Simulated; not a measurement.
Relaxation of a periodic cell of 17 atoms, TiAl$_{8}$N$_{8}$ (host AlN, host structure P6_3mc, interstitial Ti), to a largest force component of 0.08 eV/Å in at most 25 steps.

The calculation used an electronic-structure code, DFT PBE, scalar-relativistic, plane waves, PAW. Settings: PAW set soft_1, cutoff 420 eV, k mesh 2x3x3, fermi-dirac smearing 0.15 eV, no spin polarisation.

```xyz
17
Lattice="-3.1286 -5.4189 0.0000 4.6929 -2.7094 0.0000 0.0000 0.0000 5.0170" Properties=species:S:1:pos:R:3
Al 1.564 -4.516 2.505
Al 0.000 -3.613 5.013
N 1.564 -4.516 4.418
N 0.000 -3.613 1.910
Al 0.000 -1.806 2.505
Al 3.129 -3.613 5.013
N 0.000 -1.806 4.418
N 3.129 -3.613 1.910
Al 3.129 -1.806 2.505
Al 1.564 -0.903 5.013
N 3.129 -1.806 4.418
N 1.564 -0.903 1.910
Al -1.564 -4.516 2.505
Al 1.564 -6.322 5.013
N -1.564 -4.516 4.418
N 1.564 -6.322 1.910
Ti -0.759 -4.999 1.005
```

Problem. Where does it end, and by what steps?

Solution. The forces met the threshold. Limits of this set-up: coarse k mesh, a small cell, in which the defect meets its images. After 8 steps the energy has fallen by 10.938 eV; Ti17 moved furthest, 0.85 Å. The start is strongly strained (largest force component 12 eV/Å).

```csv
step,energy less start (eV),largest force component (eV/Å),accepted
0,0.0000,12.262,yes
1,-5.2444,6.079,yes
2,-8.1608,3.911,yes
3,-9.3913,3.272,yes
4,-10.3300,1.219,yes
5,-10.8396,0.900,yes
6,-10.9150,0.324,yes
7,-10.9303,0.175,yes
8,-10.9379,0.028,yes
```

```xyz
17
Lattice="-3.1286 -5.4189 0.0000 4.6929 -2.7094 0.0000 0.0000 0.0000 5.0170" Properties=species:S:1:pos:R:3
Al 1.548 -4.480 2.607
Al -0.002 -3.354 4.912
N 1.489 -4.526 4.500
N -0.021 -3.521 1.872
Al -0.091 -1.756 2.426
Al 2.968 -3.521 5.091
N -0.244 -1.667 4.300
N 3.044 -3.565 1.942
Al 3.089 -1.812 2.606
Al 1.338 -1.032 4.912
N 3.098 -1.737 4.499
N 1.472 -0.933 1.872
Al -1.583 -4.506 2.563
Al 1.759 -6.436 4.982
N -1.448 -4.583 4.436
N 1.615 -6.352 1.947
Ti -0.019 -5.409 0.926
```

Whether the end is a true minimum wasn't checked by a vibrational analysis.

Time of the run: 81 s on 1 thread of Arm Neoverse V2 (shared host), peak memory 0.4 GiB.
